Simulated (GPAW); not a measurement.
# Ge2Sb2Te5 (P-3m1) in GPAW: equation of state with LDA

Aim: the equation of state of Ge2Sb2Te5 with LDA.

Program: GPAW 26.7.0. These are calculated values, not measurements. Logs are shortened: lines on timing, memory, paths and dates and some standing lists are left out, and cuts for length are marked. The log counts tension as positive stress, the text compression.

### 1 The structure

It takes space group P-3m1 (No. 164, trigonal). Conventional cell: a = 4.294 Å, b = 4.294 Å, c = 17.101 Å, α = 90.00°, β = 90.00°, γ = 120.00°. Around Te (site symmetry 3m) lie 3 Sb at 3.01 Å. Around Te (site symmetry 3m) lie 3 Ge at 3.00 Å and 3 Sb at 3.20 Å. Te (site symmetry -3m) has 6 Ge at 3.04 Å as nearest neighbours. Around Sb (site symmetry 3m) lie 6 Te at 3.01 to 3.20 Å. Around Ge (site symmetry 3m) lie 6 Te at 3.00 to 3.04 Å.

The cell comes from a database or a generator and needn't be the stable form of this composition.

### 2 Equation of state, LDA

Contents of run.py:

```python
from ase import Atoms
from ase.eos import EquationOfState
from ase.io import Trajectory
from ase.units import GPa
from gpaw import GPAW, PW

atoms = Atoms(['Te', 'Te', 'Te', 'Te', 'Te', 'Sb', 'Sb', 'Ge', 'Ge'],
              cell=[[4.2940644248, 0.0, 0.0],
                    [-2.1470322124, 3.7187688774, 0.0],
                    [0.0, 0.0, 17.101346]],
              scaled_positions=[[0.6666666667, 0.3333333333, 0.419892],
                                [0.3333333333, 0.6666666667, 0.580108],
                                [0.3333333333, 0.6666666667, 0.201542],
                                [0.6666666667, 0.3333333333, 0.798458],
                                [0.0, 0.0, 0.0],
                                [0.0, 0.0, 0.320068],
                                [0.0, 0.0, 0.679932],
                                [0.6666666667, 0.3333333333, 0.102895],
                                [0.3333333333, 0.6666666667, 0.897105]],
              pbc=True)

traj = Trajectory('eos.traj', 'w')
volumes, energies = [], []
for x in [0.94, 0.96, 0.98, 1.0, 1.02, 1.04, 1.06]:
    a = atoms.copy()
    a.set_cell(atoms.cell * x**(1 / 3), scale_atoms=True)
    calc = GPAW(mode=PW(600),
                xc='LDA',
                kpts={'size': (5, 5, 1), 'gamma': True},
                occupations={'name': 'fermi-dirac', 'width': 0.05},
                nbands=56,
                convergence={'density': 1e-05, 'energy': 1e-05},
                maxiter=150,
                txt=f'eos-{x:.2f}.txt')
    a.calc = calc
    energies.append(a.get_potential_energy(force_consistent=True))
    volumes.append(a.get_volume())
    p = -a.get_stress()[:3].mean() / GPa
    calc.write(f'eos-{x:.2f}.gpw')
    traj.write(a)
    print(f'{x:.2f} {volumes[-1]:10.4f} A^3 {energies[-1]:14.6f} eV {p:9.3f} GPa', flush=True)

v0, e0, B = EquationOfState(volumes, energies, eos='birchmurnaghan').fit()
print(f'V0 = {v0:.4f} A^3, E0 = {e0:.6f} eV, B0 = {B / GPa:.2f} GPa')
```

Potentials or basis: the program's PAW data sets (release 1.2.1) made for this functional, pw.

Launch:

```bash
$ OMP_NUM_THREADS=1 python run.py
```

Log:

```text
__  _  _
 | _ |_)|_||  |
 |__||  | ||/\| - 26.7.0

Input parameters:
  mode=PW(ecut=600.0),
  convergence={'density': 1e-05, 'energy': 1e-05},
  kpts=MonkhorstPack(size=(5, 5, 1), gamma=True),
  maxiter=150,
  nbands=56,
  occupations=Occupations(name='fermi-dirac', width=0.05),
  xc=XC(name='LDA')

Diagonalizing LCAO Hamiltonian
Converting LCAO to pw mode

         Ge

             Te

       SbTe

             Te

       Sb
         Te

             Ge

       Te

Atoms  # Å, Bohr magnetons
|   | symbol |         x |        y |         z |    initial magnetic moments |
|---|--------|-----------|----------|-----------|-----------------------------|
| 0 |     Te |  2.103203 | 1.214285 |  7.034132 | ( 0.0000,  0.0000,  0.0000) |
| 1 |     Te | -0.000000 | 2.428570 |  9.718109 | ( 0.0000,  0.0000,  0.0000) |
| 2 |     Te | -0.000000 | 2.428570 |  3.376280 | ( 0.0000,  0.0000,  0.0000) |
| 3 |     Te |  2.103203 | 1.214285 | 13.375961 | ( 0.0000,  0.0000,  0.0000) |
| 4 |     Te |  0.000000 | 0.000000 |  0.000000 | ( 0.0000,  0.0000,  0.0000) |
| 5 |     Sb |  0.000000 | 0.000000 |  5.361856 | ( 0.0000,  0.0000,  0.0000) |
| 6 |     Sb |  0.000000 | 0.000000 | 11.390385 | ( 0.0000,  0.0000,  0.0000) |
| 7 |     Ge |  2.103203 | 1.214285 |  1.723722 | ( 0.0000,  0.0000,  0.0000) |
| 8 |     Ge | -0.000000 | 2.428570 | 15.028519 | ( 0.0000,  0.0000,  0.0000) |

Unit cell  # Å
| periodic |         x |        y |         z |   lengths |     angles |
|----------|-----------|----------|-----------|-----------|------------|
|      yes |  4.206406 | 0.000000 |  0.000000 |  4.206406 |  90.000000 |
|      yes | -2.103203 | 3.642854 |  0.000000 |  4.206406 |  90.000000 |
|      yes |  0.000000 | 0.000000 | 16.752241 | 16.752241 | 120.000000 |

Number of symmetries: 12
Symmetry operations  # r_c * U_cc + t_c -> r_c
|    | kind |            matrix            |
|----|------|------------------------------|
|  0 |  σ   |  1, 1, 0,  0,-1, 0,  0, 0, 1 |
|  1 |  S6  |  1, 1, 0, -1, 0, 0,  0, 0,-1 |
|  2 |  E   |  1, 0, 0,  0, 1, 0,  0, 0, 1 |
|  3 |  C2  |  1, 0, 0, -1,-1, 0,  0, 0,-1 |
|  4 |  C2  |  0, 1, 0,  1, 0, 0,  0, 0,-1 |
|  5 |  C3  |  0, 1, 0, -1,-1, 0,  0, 0, 1 |
|  6 |  S6  |  0,-1, 0,  1, 1, 0,  0, 0,-1 |
|  7 |  σ   |  0,-1, 0, -1, 0, 0,  0, 0, 1 |
|  8 |  σ   | -1, 0, 0,  1, 1, 0,  0, 0, 1 |
|  9 |  i   | -1, 0, 0,  0,-1, 0,  0, 0,-1 |
| 10 |  C3  | -1,-1, 0,  1, 0, 0,  0, 0, 1 |
| 11 |  C2  | -1,-1, 0,  0, 1, 0,  0, 0,-1 |

BZ-sampling:
  Number of BZ points: 25
  Number of IBZ points: 5

  Monkhorst-Pack size: [5, 5, 1]
  Monkhorst-Pack shift: [0, 0, 0]

K-points  # in reciprocal-cell coordinates
|   |                                coordinates |     weight |
|---|--------------------------------------------|------------|
| 0 | (  0.00000000,   0.00000000,   0.00000000) | 0.04000000 |
| 1 | (  0.20000000,   0.00000000,   0.00000000) | 0.24000000 |
| 2 | (  0.40000000,  -0.20000000,   0.00000000) | 0.24000000 |
| 3 | (  0.40000000,   0.00000000,   0.00000000) | 0.24000000 |
| 4 | (  0.40000000,   0.40000000,   0.00000000) | 0.24000000 |

Plane wave coefficients: 8653
Cutoff: 600.0 eV

Spin-components: 1 (collinear spins)
Bands:           56
Projectors:      47
Spin-degeneracy: 2
Datatype:        complex128

Parallelization:
  kpt:    1
  domain: 1
  band:   1

Density:
  Valence electrons: 68.0
  Components: 1
  Grid points: [24 24 96]
  Charge: 0.0  # |e|

Potential:
  Grid points: [24 24 96]

species:
  Te:
    name:    Tellurium
    Z:       52.0
    valence: 6
    core:    46
    charge:  0.0  # [|e|]
    compensation charges:
      type: gauss
      rc: 0.36  # [Å]
      lmax: 2
    cutoffs:
      filter: 2.09  # [Å]
      core: 3.17  # [Å]
    projectors
    | kind |    occ | energy [eV] | rcut [Å] |
    |------|--------|-------------|----------|
    |   5s |  2.000 |     -15.337 |    1.180 |
    |   5p |  4.000 |      -6.113 |    1.196 |
    |    s |        |      11.875 |    1.180 |
    |    p |        |      21.098 |    1.196 |
    |    d |        |       0.000 |    1.238 |

    Using partial waves for Te as LCAO basis

  Sb:
    name:    Antimony
    Z:       51.0
    valence: 15
    core:    36
    charge:  0.0  # [|e|]
    compensation charges:
      type: gauss
      rc: 0.36  # [Å]
      lmax: 2
    cutoffs:
      filter: 2.23  # [Å]
      core: 2.23  # [Å]
    projectors
    | kind |    occ | energy [eV] | rcut [Å] |
    |------|--------|-------------|----------|
    |   5s |  2.000 |     -13.069 |    1.154 |
    |   5p |  3.000 |      -4.994 |    1.233 |
    |   4d | 10.000 |     -33.564 |    1.196 |
    |    s |        |      14.142 |    1.154 |
    |    p |        |      22.217 |    1.233 |
    |    d |        |      -6.353 |    1.196 |

    Using partial waves for Sb as LCAO basis

  Ge:
    name:    Germanium
    Z:       32.0
    valence: 4
    core:    28
    charge:  0.0  # [|e|]
    compensation charges:
      type: gauss
      rc: 0.32  # [Å]
      lmax: 2
    cutoffs:
      filter: 1.77  # [Å]
      core: 3.42  # [Å]
    projectors
    | kind |    occ | energy [eV] | rcut [Å] |
    |------|--------|-------------|----------|
    |   4s |  2.000 |     -11.940 |    1.005 |
    |   4p |  2.000 |      -4.047 |    1.005 |
    |    s |        |      15.272 |    1.005 |
    |    p |        |      23.164 |    1.005 |
    |    d |        |       0.000 |    1.005 |

    Using partial waves for Ge as LCAO basis

Reference energy: -1389487.988757  # eV

eigensolver:
  PPCG
  Converge bands: occupied
  niter=2

density mixing:
  MSR1-Mixer
  Pratt-step length: 0.05
  Maximum mixing coefficient: 0.75
  Old densities: 10
  SVD Regularization: 0.005
  Good broyden scale: 1.0
  Trust region scale: 1.0
  Backstep threshold: 4.0
  History deletion threshold: 6.0
  Fourier metric: weight=20.0, sigma=0.015

occupation numbers:
  Fermi-Dirac:
    width: 0.0500  # eV

poisson solver:
  ecut: 4800.0  # eV

xc functional:
  name: None

convergence criteria:
- Maximum integral of absolute [dens]ity change: 1e-05 electrons / valence electron
- Maximum [total energy] change in last 3 cyles: 1e-05 eV / valence electron
- Maximum integral of absolute [eigenst]ate change: 4e-08 eV^2 / valence electron
maximum number of iterations: 150

SCF iterations
|iter     | |      energy | eigst |  dens |
|---------|-|-------------|-------|-------|
|iter:   1| |  -41.282796 | +0.60 |       |
|iter:   2| |  -41.171207 | -1.11 | -1.40 |
|iter:   3| |  -41.153385 | -2.27 | -1.46 |
|iter:   4| |  -41.101375 | -2.35 | -1.59 |
|iter:   5| |  -41.052670 | -2.68 | -1.77 |
|iter:   6| |  -41.045906 | -3.65 | -2.18 |
|iter:   7| |  -41.045713 | -5.08 | -2.89 |
|iter:   8| |  -41.045724c| -6.09 | -3.48 |
|iter:   9| |  -41.045718c| -6.96 | -3.92 |
|iter:  10| |  -41.045719c| -8.08c| -4.64 |
|iter:  11| |  -41.045719c| -8.85c| -5.23c|

Converged in 11 steps
Energy contributions relative to reference atoms: (reference = -1389487.988757)

Energy contributions:
  Kinetic:          51.541966
  Coulomb:         -51.698893
  Zero:              0.896246
  External:          0.000000
  Xc:              -41.781882
  Entropy:          -0.006314
  Spinorbit:         0.000000
  ----------------------------
  Free energy:     -41.048876
  Extrapolated:    -41.045719

dipole moment: (-24.354763, -42.183687, -71.870475)  # |e|*Ang

Fermi level: 6.722
Eigenvalues  # (at kpt = [0.000, 0.000, 0.000])
| band index |      eig [eV] | occ [0-2] |
|------------|---------------|-----------|
|          0 |       -22.987 |     2.000 |
|        ... |               |           |
|         26 |         4.890 |     2.000 |
|         27 |         4.931 |     2.000 |
|         28 |         4.931 |     2.000 |
|         29 |         5.248 |     2.000 |
|         30 |         5.248 |     2.000 |
|         31 |         5.475 |     2.000 |
[... 8 lines left out ...]
|         40 |         8.098 |     0.000 |
|         41 |         8.098 |     0.000 |
|        ... |               |           |
|         55 |        13.770 |     0.000 |

Gap: 0.131 eV
Transition (v -> c):
  (s=0, k=0, n=33, [0.00, 0.00, 0.00]) -> (s=0, k=0, n=34, [0.00, 0.00, 0.00])
No difference between direct/indirect transitions

Stress tensor  # eV/Ang^3
|        x |        y |        z |
|----------|----------|----------|
| 0.004988 | 0.000000 | 0.000000 |
| 0.000000 | 0.004988 | 0.000000 |
| 0.000000 | 0.000000 | 0.005773 |

# Writing to eos-0.94.gpw (mode='')
```

Run time: 3.5 min. Hardware: 1 thread of Intel Xeon Platinum 8488C (Sapphire Rapids), shared host; peak memory 0.5 GiB.

Results:

| Item | Value |
| --- | --- |
| Equilibrium volume | 28.12 Å³/atom (rough: see the caveat) |
| Bulk modulus at fixed shape and positions | 59 GPa (rough) |

Energy against volume, from the lowest point:
| volume (Å³/atom) | energy (meV/atom) |
| --- | --- |
| 28.522 | 0.00 |
| 29.129 | 5.24 |
| 29.736 | 14.45 |
| 30.343 | 27.22 |
| 30.950 | 43.14 |
| 31.557 | 61.88 |
| 32.163 | 83.13 |

Caveat: the k mesh is coarse (spacing up to 0.37 Å⁻¹), so the values aren't converged; the minimum lies near or beyond the end of the volumes run; the cell was scaled at fixed shape and fractional positions, which overstates the stiffness of a crystal with free parameters, most of all of layers and chains. Spin-orbit coupling is left out, which matters for the levels of Sb, Te.
